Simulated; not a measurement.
# C: under pressure, part 2 of 4

Aim: for C, put it under pressure.

DFT LDA, scalar-relativistic, plane waves, PAW.

## Step 3: Relaxing again at 2 GPa, on a finer mesh

At a set pressure the run lowers the enthalpy E + PV, so the energy alone may rise along the way.

Input file input.yaml:

```yaml
crystal:
  lattice:
    - [1.221095793, -2.1129241858, 0.0]
    - [1.221095793, 2.1129241858, 0.0]
    - [0.0, 0.0, 6.4015347117]
  atoms:
    - { symbol: C, position: [0.0833054809, 0.9166945191, 0.75] }
    - { symbol: C, position: [0.5833054809, 0.4166945191, 0.25] }
    - { symbol: C, position: [0.9166945191, 0.0833054809, 0.25] }
    - { symbol: C, position: [0.4166945191, 0.5833054809, 0.75] }
basis:
  ecutwfc: 420
kpoints:
  mp_grid: { grid: [20, 20, 8] }
hamiltonian:
  xc: lda
scf:
  occupations: { method: fermi_dirac, width: 0.15 }
output:
  forces: true
  stress: true
  eigenvalues: true
relax:
  adjacent_minimum: "off"
  f_tol: 0.001
  max_steps: 60
  cell: { stress_tol: 0.02, p_target: 2.0 }
```

Run with:

```console
> dft run input.yaml --threads 1 --pin off --max-ram 3072MiB --backend cpu --events-out ev --progress --plain --runs-dir out
```

The program printed:

```text
Warning: RAYON_NUM_THREADS=1 ignored (pool sized by the plan → 1); use --threads N
Engine: dft, aarch64-unknown-linux-gnu
Pseudopotentials: kind: paw
Pseudopotential: C, paw, valence charge 4, recommended cutoff 420 eV (normal), C.paw
Functional definition: SPW92
  exchange = slater_x
  correlation = pw_c
Crystal: 4 atoms, lattice volume = 33.033 Å³
Basis set: ecut = 420 eV, 639 PW (Γ)
Bands: 12, of which v1, the nominal top of the filled ones, is band 8 counted from 1 (7 counted from 0)
Symmetry: 16 space group operations
Space group: Fmmm (ITA 69), of the structure as read, at distance tolerance 3.2e-5 Å
k-points: 555 of 3200
Non-local potential: C, projectors of the file, l = 0: 2, l = 1: 2, l = 2: 1
PAW form: soft (Blöchl's): semilocal exchange-correlation on the pseudo side does not see the compensation charge
PAW frozen core: C, regenerated for the run's functional, and the local potential with it (the file was generated under x = pbe(κ = 0.804, μ = 0.2195149727645171), c = pbe(β = 0.06672455060314922))
PAW one-centre angular grid: C, 110 points (default); XC on 64 Gauss nodes
Initial density: superposition of atomic densities (neutral atoms: chi_scale 0, normalization atom), corrected by the library's trained network
Initial wavefunctions: pseudopotential atomic-orbital guess
Functional: x = slater, c = lda
SCF iter   1: F=—  HF=-971.920182 eV  |F-HF|=—  |Δ(HF+E_count)|=         —  Δρ=5.85e-3  dr2=4.25e-3  ethr=1.77e-3  ⟨swp⟩=4.5  Hψ=34671  notcnv=0
preconditioner: auto → none  [metal: Δε(μ)=0.319 eV  Ē_g=15.855 eV  σ=0.150 eV  W_gap=0.48  n_scr=4 (ndim 8)  ℏωp=25.8 eV  f_vac=0.000  D(μ)=0.06/eV (n_scr^D=0)  sad-step TF]
SCF iter   2: F=—  HF=-971.920041 eV  |F-HF|=—  |Δ(HF+E_count)|=   1.40e-4  Δρ=3.35e-3  dr2=1.74e-3  ethr=2.66e-5  ⟨swp⟩=1.8  Hψ=12711  notcnv=0
SCF iter   3: F=—  HF=-971.919768 eV  |F-HF|=—  |Δ(HF+E_count)|=   2.73e-4  Δρ=2.31e-4  dr2=7.86e-6  ethr=1.09e-5  ⟨swp⟩=1.0  Hψ=6683  notcnv=0
SCF iter   4: F=—  HF=-971.919772 eV  |F-HF|=—  |Δ(HF+E_count)|=   3.90e-6  Δρ=4.31e-5  dr2=2.15e-7  ethr=4.91e-8  ⟨swp⟩=2.1  Hψ=11027  notcnv=0
iter 5 did not close the SCF: its close was put off for the readings that it lacked (scf_convergence_deferred on its scf_iter line)
SCF iter   5: F=-971.919772 eV  HF=-971.919772 eV  |F-HF|=2.68e-11  |Δ(HF+E_count)|=   2.45e-7  Δρ=3.85e-6  dr2=3.04e-9  ethr=1.34e-9  ⟨swp⟩=2.3  Hψ=9528  notcnv=0
SCF iter   6: F=-971.919772 eV  HF=-971.919772 eV  |F-HF|=3.67e-11  |Δ(HF+E_count)|=  6.61e-10  Δρ=6.38e-7  dr2=6.86e-11  ethr=1.90e-11  ⟨swp⟩=1.9  Hψ=22201  notcnv=0
the search or the solves at the SCF's close seem to have found levels that the self-consistency loop had missed (the run counts 1). By its estimate they hold under 1e-12 electrons; where the run keeps them, the occupations were computed again with them
SCF 1 converged in 6 iterations: F = -971.919772 eV  dr2 = 6.86e-11
relax step   1: F+E_penalty+E_count = -971.91977210 eV  Δ(F+E_penalty+E_count) = +0.000e0 eV  max|allowed force component| = 4.267e-3 eV/Å  Δτ_max = 0.0000 Å  P = +1.992 GPa  Ω = 33.033 Å³  (6 SCF iters, dr2 threshold 1.00e-7 eV, accepted)
Crystal: 4 atoms, lattice volume = 32.967 Å³
Initial density: handed on by an earlier stage of this run
Initial wavefunctions: those handed on with the density
iter 1 solved again at ethr=3.23e-7 eV; its pass at ethr=3.10e-3 eV (dr2=5.16e-5 eV) is discarded
SCF iter   1: F=—  HF=-971.919281 eV  |F-HF|=—  |Δ(HF+E_count)|=         —  Δρ=3.04e-4  dr2=3.80e-5  ethr=3.23e-7  ⟨swp⟩=2.3  Hψ=50361  notcnv=0
preconditioner: auto → none  [metal: Δε(μ)=0.322 eV  Ē_g=15.866 eV  σ=0.150 eV  W_gap=0.49  n_scr=4 (ndim 8)  ℏωp=25.9 eV  f_vac=0.000  D(μ)=0.06/eV (n_scr^D=0)]
SCF iter   2: F=—  HF=-971.919265 eV  |F-HF|=—  |Δ(HF+E_count)|=   1.59e-5  Δρ=1.10e-4  dr2=3.81e-6  ethr=2.38e-7  ⟨swp⟩=2.8  Hψ=11056  notcnv=0
SCF iter   3: F=—  HF=-971.919265 eV  |F-HF|=—  |Δ(HF+E_count)|=   3.22e-7  Δρ=2.31e-5  dr2=5.75e-8  ethr=2.38e-8  ⟨swp⟩=2.4  Hψ=11019  notcnv=0
iter 4 did not close the SCF: its close was put off for the readings that it lacked (scf_convergence_deferred on its scf_iter line)
SCF iter   4: F=-971.919265 eV  HF=-971.919265 eV  |F-HF|=9.09e-13  |Δ(HF+E_count)|=   1.12e-8  Δρ=2.86e-7  dr2=7.66e-12  ethr=3.59e-10  ⟨swp⟩=2.0  Hψ=8772  notcnv=0
iter 5 did not close the SCF: its close was put off for the readings that it lacked (scf_convergence_deferred on its scf_iter line)
SCF iter   5: F=-971.919265 eV  HF=-971.919265 eV  |F-HF|=2.27e-13  |Δ(HF+E_count)|=  3.76e-11  Δρ=9.41e-8  dr2=8.78e-13  ethr=1.00e-12  ⟨swp⟩=2.1  Hψ=10103  notcnv=0
iter 6 did not close the SCF: its close was put off for the readings that it lacked (scf_convergence_deferred on its scf_iter line)
SCF iter   6: F=-971.919265 eV  HF=-971.919265 eV  |F-HF|=6.82e-13  |Δ(HF+E_count)|=  3.41e-13  Δρ=1.31e-8  dr2=2.70e-14  ethr=1.00e-12  ⟨swp⟩=1.0  Hψ=6660  notcnv=0
iter 7 did not close the SCF: its close was put off for the readings that it lacked (scf_convergence_deferred on its scf_iter line)
SCF iter   7: F=-971.919265 eV  HF=-971.919265 eV  |F-HF|=1.14e-13  |Δ(HF+E_count)|=  2.27e-13  Δρ=4.21e-9  dr2=3.50e-15  ethr=1.00e-12  ⟨swp⟩=1.0  Hψ=6660  notcnv=0
SCF iter   8: F=-971.919265 eV  HF=-971.919265 eV  |F-HF|=1.14e-13  |Δ(HF+E_count)|=  1.14e-13  Δρ=4.98e-10  dr2=5.30e-17  ethr=1.00e-12  ⟨swp⟩=1.0  Hψ=15553  notcnv=0
SCF 2 converged in 8 iterations: F = -971.919265 eV  dr2 = 5.30e-17
relax step   2: F+E_penalty+E_count = -971.91926516 eV  Δ(F+E_penalty+E_count) = +5.069e-4 eV  max|allowed force component| = 2.455e-3 eV/Å  Δτ_max = 0.0000 Å  P = +2.022 GPa  Ω = 32.967 Å³  energy of the carried Pulay correction = +3.050e-4 eV  (8 SCF iters, dr2 threshold 2.62e-8 eV, accepted)
Crystal: 4 atoms, lattice volume = 32.986 Å³
iter 1 solved again at ethr=2.78e-8 eV; its pass at ethr=3.10e-3 eV (dr2=4.44e-6 eV) is discarded
SCF iter   1: F=—  HF=-971.919417 eV  |F-HF|=—  |Δ(HF+E_count)|=         —  Δρ=8.90e-5  dr2=3.34e-6  ethr=2.78e-8  ⟨swp⟩=2.1  Hψ=49530  notcnv=0
preconditioner: auto → none  [metal: Δε(μ)=0.322 eV  Ē_g=15.862 eV  σ=0.150 eV  W_gap=0.49  n_scr=4 (ndim 8)  ℏωp=25.9 eV  f_vac=0.000  D(μ)=0.06/eV (n_scr^D=0)]
SCF iter   2: F=—  HF=-971.919416 eV  |F-HF|=—  |Δ(HF+E_count)|=   1.22e-6  Δρ=3.09e-5  dr2=3.25e-7  ethr=2.09e-8  ⟨swp⟩=2.7  Hψ=10923  notcnv=0
SCF iter   3: F=—  HF=-971.919416 eV  |F-HF|=—  |Δ(HF+E_count)|=   1.01e-7  Δρ=6.49e-6  dr2=4.59e-9  ethr=2.03e-9  ⟨swp⟩=2.3  Hψ=11047  notcnv=0
iter 4 did not close the SCF: its close was put off for the readings that it lacked (scf_convergence_deferred on its scf_iter line)
SCF iter   4: F=-971.919416 eV  HF=-971.919416 eV  |F-HF|=2.16e-12  |Δ(HF+E_count)|=  7.92e-10  Δρ=1.48e-7  dr2=3.69e-12  ethr=2.87e-11  ⟨swp⟩=2.1  Hψ=8937  notcnv=0
iter 5 did not close the SCF: its close was put off for the readings that it lacked (scf_convergence_deferred on its scf_iter line)
SCF iter   5: F=-971.919416 eV  HF=-971.919416 eV  |F-HF|=4.55e-13  |Δ(HF+E_count)|=  2.50e-12  Δρ=2.72e-8  dr2=1.02e-13  ethr=1.00e-12  ⟨swp⟩=1.4  Hψ=7185  notcnv=0
iter 6 did not close the SCF: its close was put off for the readings that it lacked (scf_convergence_deferred on its scf_iter line)
SCF iter   6: F=-971.919416 eV  HF=-971.919416 eV  |F-HF|=1.14e-13  |Δ(HF+E_count)|=  1.14e-13  Δρ=4.86e-9  dr2=5.49e-15  ethr=1.00e-12  ⟨swp⟩=1.0  Hψ=6660  notcnv=0
iter 7 did not close the SCF: its close was put off for the readings that it lacked (scf_convergence_deferred on its scf_iter line)
SCF iter   7: F=-971.919416 eV  HF=-971.919416 eV  |F-HF|=1.14e-13  |Δ(HF+E_count)|=  1.14e-13  Δρ=2.06e-9  dr2=1.14e-15  ethr=1.00e-12  ⟨swp⟩=1.0  Hψ=6660  notcnv=0
SCF iter   8: F=-971.919416 eV  HF=-971.919416 eV  |F-HF|=2.27e-13  |Δ(HF+E_count)|=    0.00e0  Δρ=3.31e-10  dr2=1.88e-17  ethr=1.00e-12  ⟨swp⟩=1.1  Hψ=15648  notcnv=0
SCF 3 converged in 8 iterations: F = -971.919416 eV  dr2 = 1.88e-17
relax step   3: F+E_penalty+E_count = -971.91941585 eV  Δ(F+E_penalty+E_count) = -1.507e-4 eV  max|allowed force component| = 1.570e-3 eV/Å  Δτ_max = 0.0000 Å  P = +2.003 GPa  Ω = 32.986 Å³  energy of the carried Pulay correction = +2.180e-4 eV  (8 SCF iters, dr2 threshold 3.79e-9 eV, accepted)
[... 14 lines left out ...]
relax step   4: F+E_penalty+E_count = -971.91941860 eV  Δ(F+E_penalty+E_count) = -2.743e-6 eV  max|allowed force component| = 8.057e-6 eV/Å  Δτ_max = 0.0000 Å  P = +2.000 GPa  Ω = 32.986 Å³  energy of the carried Pulay correction = +2.164e-4 eV  (7 SCF iters, dr2 threshold 1.54e-10 eV, accepted)
[... 15 lines left out ...]
relax step   5: F+E_penalty+E_count = -971.91915662 eV  Δ(F+E_penalty+E_count) = +2.620e-4 eV  max|allowed force component| = 1.599e-5 eV/Å  Δτ_max = 0.0000 Å  P = +1.990 GPa  Ω = 32.986 Å³  stress off target by 8.03e-2 GPa  SCF on the basis re-selected at this cell (its energy is not comparable with the rows above)  (8 SCF iters)
[... 16 lines left out ...]
relax step   6: F+E_penalty+E_count = -971.91940332 eV  Δ(F+E_penalty+E_count) = -2.467e-4 eV  max|allowed force component| = 6.598e-5 eV/Å  Δτ_max = 0.0000 Å  P = +2.003 GPa  Ω = 33.019 Å³  energy of the carried Pulay correction = -1.758e-4 eV  (7 SCF iters, dr2 threshold 1.61e-8 eV, accepted)
iter 1 solved again at ethr=1.18e-7 eV; its pass at ethr=3.10e-3 eV (dr2=1.89e-5 eV) is discarded
SCF iter   1: F=—  HF=-971.919591 eV  |F-HF|=—  |Δ(HF+E_count)|=         —  Δρ=9.78e-6  dr2=4.27e-9  ethr=1.18e-7  ⟨swp⟩=3.8  Hψ=55724  notcnv=0
eigensolver tolerance schedule: the retry pair's looser diagonalisation over-reported the residual by 4424.46 of it (diagonalisation noise at 0.20 of the residual, at the tolerance the schedule requests for it); recorded, not acted on — ethr = c·dr2/N_el stays at c = 1.0e-1
preconditioner: auto → none  [metal: Δε(μ)=0.320 eV  Ē_g=15.862 eV  σ=0.150 eV  W_gap=0.48  n_scr=4 (ndim 8)  ℏωp=25.8 eV  f_vac=0.000  D(μ)=0.06/eV (n_scr^D=0)]
SCF iter   2: F=—  HF=-971.919592 eV  |F-HF|=—  |Δ(HF+E_count)|=   2.63e-7  Δρ=4.78e-6  dr2=9.53e-10  ethr=2.67e-11  ⟨swp⟩=2.7  Hψ=12523  notcnv=0
SCF iter   3: F=—  HF=-971.919592 eV  |F-HF|=—  |Δ(HF+E_count)|=   1.23e-9  Δρ=3.05e-7  dr2=1.90e-11  ethr=5.96e-12  ⟨swp⟩=2.2  Hψ=11150  notcnv=0
iter 4 did not close the SCF: its close was put off for the readings that it lacked (scf_convergence_deferred on its scf_iter line)
SCF iter   4: F=-971.919592 eV  HF=-971.919592 eV  |F-HF|=1.14e-13  |Δ(HF+E_count)|=  5.80e-12  Δρ=5.72e-8  dr2=5.08e-13  ethr=1.00e-12  ⟨swp⟩=1.0  Hψ=6681  notcnv=0
iter 5 did not close the SCF: its close was put off for the readings that it lacked (scf_convergence_deferred on its scf_iter line)
SCF iter   5: F=-971.919592 eV  HF=-971.919592 eV  |F-HF|=6.82e-13  |Δ(HF+E_count)|=  3.41e-13  Δρ=2.44e-8  dr2=5.38e-14  ethr=1.00e-12  ⟨swp⟩=1.0  Hψ=6660  notcnv=0
iter 6 did not close the SCF: its close was put off for the readings that it lacked (scf_convergence_deferred on its scf_iter line)
SCF iter   6: F=-971.919592 eV  HF=-971.919592 eV  |F-HF|=3.41e-13  |Δ(HF+E_count)|=  2.27e-13  Δρ=8.06e-9  dr2=4.56e-15  ethr=1.00e-12  ⟨swp⟩=1.0  Hψ=6660  notcnv=0
iter 7 did not close the SCF: its close was put off for the readings that it lacked (scf_convergence_deferred on its scf_iter line)
SCF iter   7: F=-971.919592 eV  HF=-971.919592 eV  |F-HF|=1.14e-13  |Δ(HF+E_count)|=  1.14e-13  Δρ=2.05e-9  dr2=1.03e-15  ethr=1.00e-12  ⟨swp⟩=1.0  Hψ=6660  notcnv=0
SCF iter   8: F=-971.919592 eV  HF=-971.919592 eV  |F-HF|=0.00e0  |Δ(HF+E_count)|=  1.14e-13  Δρ=7.95e-10  dr2=1.97e-16  ethr=1.00e-12  ⟨swp⟩=2.6  Hψ=19909  notcnv=0
SCF 7 converged in 8 iterations: F = -971.919592 eV  dr2 = 1.97e-16
relax step   7: F+E_penalty+E_count = -971.91959155 eV  Δ(F+E_penalty+E_count) = -1.882e-4 eV  max|allowed force component| = 7.392e-5 eV/Å  Δτ_max = 0.0000 Å  P = +2.010 GPa  Ω = 33.019 Å³  stress off target by 1.96e-2 GPa  SCF on the basis re-selected at this cell (its energy is not comparable with the rows above)  (8 SCF iters)
basis re-selected at this cell: Δ(F+E_penalty+E_count) = -1.882e-4 eV, ΔP = +0.007 GPa vs the last step (what re-selecting the basis moved, of the pressure what is left beyond the Pulay correction that the steps carried, after the strain that the cell walked since its last selection, with what the two solves' SCF thresholds leave and, on support functions, any second-order correction that the steps lacked; it is no measure of the basis error at this ecutwfc). This SCF's stress stands 1.96e-2 GPa from its target on what of the cell is left free (relax.cell.stress_tol is 2.00e-2 GPa) and its largest allowed force component is 7.39e-5 eV/Å (relax.f_tol is 1.00e-3 eV/Å): within both
SCF converged after 8 iterations
Free energy (F): -971.919592 eV
Harris-Foulkes:  -971.919592 eV  (|F-HF|=0.00e0)
Internal energy: -971.914102 eV  (E = F + TS)
E sigma→0 (E₀):  -971.916847 eV
Entropy (-TS):   -0.005489 eV (-1.372 meV/atom)
Fermi energy:    7.545763 eV
--- Per-component energies (eV) ---
  E_band       = -26.837152
  E_kinetic    = 366.999413
  E_local      = -573.425830  (includes V_loc(G=0)·N_el)
  E_nonlocal   = 114.476213
  E_hartree    = 166.864394
  E_xc         = -191.011456
  E_vxc        = -237.523911  (∫ρ·V_xc dr)
  E_paw        = -367.924561  (= ΣΔE_a)
  E_vpaw       = -31.091867  (= ΣTr[D̂ρ^β])
  E_aug_tail   = 0.000040  (compensation charges beyond the density's cutoff)
  E_ewald      = -488.143647
  E_core_change = 0.251330  (= ΣΔE_core)
  E_smearing   = -0.005489  (= −TS)
  E_closure    = 0.000000  (closes the sum)
  Σ components = -971.919592   (vs F -971.919592, Δ=0.00e0)
--- Forces (eV/Å), atoms counted from 1 ---
  atom   1  C     -0.00000000    -0.00007392     0.00000000
  atom   2  C     -0.00000000    -0.00007392     0.00000000
  atom   3  C     -0.00000000     0.00007392     0.00000000
  atom   4  C      0.00000000     0.00007392     0.00000000
  max |Σ_I F_I| component: 1.11e-16 eV/Å
--- Stress (GPa, compression-positive) ---
        2.005842      -0.000000       0.000000
       -0.000000       2.004462       0.000000
        0.000000       0.000000       2.019625
  P = ⅓ Tr σ = 2.0100 GPa (20.100 kbar)
--- Band table (eV; the first three rows and the last of 555) ---
  k-point 0: bands = ["-12.2635", "-11.8125", "-1.5390", "1.0216", "4.4618", "4.4917", "4.5112", "4.5183", "11.7183", "15.9109", "15.9682", "16.0192"]
  k-point 1: bands = ["-12.2477", "-11.8314", "-1.4581", "0.8971", "4.4646", "4.4936", "4.5109", "4.5171", "11.9481", "15.9172", "15.9726", "16.0172"]
  k-point 2: bands = ["-12.2026", "-11.8844", "-1.2235", "0.5604", "4.4703", "4.4955", "4.5085", "4.5108", "12.5979", "15.9338", "15.9770", "16.0112"]
  k-point 554: bands = ["-6.6251", "-6.6251", "-5.8443", "-5.8443", "1.0042", "1.0042", "5.0460", "5.0460", "9.0661", "9.0661", "15.2246", "15.2246"]
--- Relaxed structure (5 steps of the walk, 5 accepted, 2 SCFs on fresh bases) ---
  F+E_penalty+E_count = -971.91959155 eV   max|allowed force component| = 7.392e-5 eV/Å   (the final SCF, on the basis selected at the relaxed cell)
  cell:  # Å, volume = 33.0190 Å³
    - [1.2210280224742665, -2.1129899566671244, 0.0]
    - [1.2210280224742665, 2.1129899566671244, 0.0]
    - [0.0, 0.0, 6.398990951438206]
  atoms:
    - { symbol: C, position: [0.08329896886675503, 0.916701031133245, 0.7499999999999999] }
    - { symbol: C, position: [0.583298968866755, 0.41670103113324497, 0.24999999999999997] }
    - { symbol: C, position: [0.916701031133245, 0.08329896886675503, 0.24999999999999997] }
    - { symbol: C, position: [0.41670103113324497, 0.583298968866755, 0.7499999999999999] }
```

It took 1.7 min on 1 thread of Arm Neoverse V1, shared host; peak memory 0.48 GiB.

Relaxation path:

| step | energy from step 1 (eV/cell) | largest force component (eV/Å) | pressure (GPa) | volume (Å³) |
| --- | --- | --- | --- | --- |
| 1 | 0.0000 | 0.0043 | 1.99 | 33.03 |
| 2 | 0.0005 | 0.0025 | 2.02 | 32.97 |
| 3 | 0.0004 | 0.0016 | 2.00 | 32.99 |
| 4 | 0.0004 | 0.0000 | 2.00 | 32.99 |
| 5 | 0.0006 | 0.0000 | 1.99 | 32.99 |
| 6 | 0.0004 | 0.0001 | 2.00 | 33.02 |
| 7 | 0.0002 | 0.0001 | 2.01 | 33.02 |

Step 1 is the start. Steps 5, 7 each repeat the geometry before them on a plane-wave basis chosen anew, so the energy can jump there without any move.

Lengths and angles in the start's conventional setting:

«Before» is this run's own start.

|  | before | after | change |
| --- | --- | --- | --- |
| a (Å) | 2.442 | 2.442 | 0.0 % |
| b (Å) | 4.226 | 4.226 | 0.0 % |
| c (Å) | 6.402 | 6.399 | 0.0 % |
| volume (Å³/atom) | 8.26 | 8.25 | 0.0 % |
| shortest distance (Å) | 1.409 | 1.409 | 0.0 % |
| space group (0.01 Å) | Fmmm | Fmmm | same |

Forces and stress were held to the start's 16 operations: a distortion of lower symmetry was not tested.

## Step 4: Phonons at Γ at 2 GPa

Input file input.yaml:

```yaml
crystal:
  lattice:
    - [1.2210280225, -2.1129899567, 0.0]
    - [1.2210280225, 2.1129899567, 0.0]
    - [0.0, 0.0, 6.3989909514]
  atoms:
    - { symbol: C, position: [0.0832989689, 0.9167010311, 0.75] }
    - { symbol: C, position: [0.5832989689, 0.4167010311, 0.25] }
    - { symbol: C, position: [0.9167010311, 0.0832989689, 0.25] }
    - { symbol: C, position: [0.4167010311, 0.5832989689, 0.75] }
basis:
  ecutwfc: 420
kpoints:
  mp_grid: { grid: [20, 20, 8] }
hamiltonian:
  xc: lda
scf:
  occupations: { method: fermi_dirac, width: 0.15 }
output:
  eigenvalues: true
phonons:
  method: dfpt
  eigenvectors: true
```

Run with:

```console
> dft run input.yaml --threads 1 --pin off --max-ram 3072MiB --backend cpu --events-out ev --progress --plain --runs-dir out
```

The program printed, cut to the lines that bear on the results:

```text
Warning: RAYON_NUM_THREADS=1 ignored (pool sized by the plan → 1); use --threads N
zone centre: on kpoints.mp_grid the ground state, and the responses unless they are solved on pairs of k-points, stand on 555 of the mesh's 3200 k-points, reduced under 4 symmetry operations, with k and −k counted as one. Each operation leaves every solved displacement unchanged or reverses it
[...]
Pseudopotentials: kind: paw
[...]
  k mesh reduced under 4 symmetry operations, with k and −k counted as one. Each operation leaves every solved displacement unchanged or reverses it
  ASR residual: 4.887e-5 → 0.000e0 eV/Å²; symmetrization residual: 7.841e-14 eV/Å²
  ASR residual per site (eV/Å²): 4.89e-5 4.89e-5 4.89e-5 4.89e-5
  Γ frequencies (cm⁻¹): -48.31 0.00 0.00 0.00 68.37 154.85 882.13 887.57 1604.50 1607.31 1609.35 1625.98
  non-analytic LO–TO correction: not included (Born effective charges unavailable; polar crystals: no LO–TO splitting at Γ)
```

Run time: 68 s. Hardware: 1 thread of Arm Neoverse V1, shared host; peak memory 0.95 GiB.

The optical modes at Γ, the three translations left out (i: imaginary):

```
cm⁻¹    meV  modes
 48i   6.0i      1
  68    8.5      1
 155   19.2      1
 882  109.4      1
 888  110.0      1
1604  198.9      1
1607  199.3      1
1609  199.5      1
1626  201.6      1
```

[end of part 2 of 4]
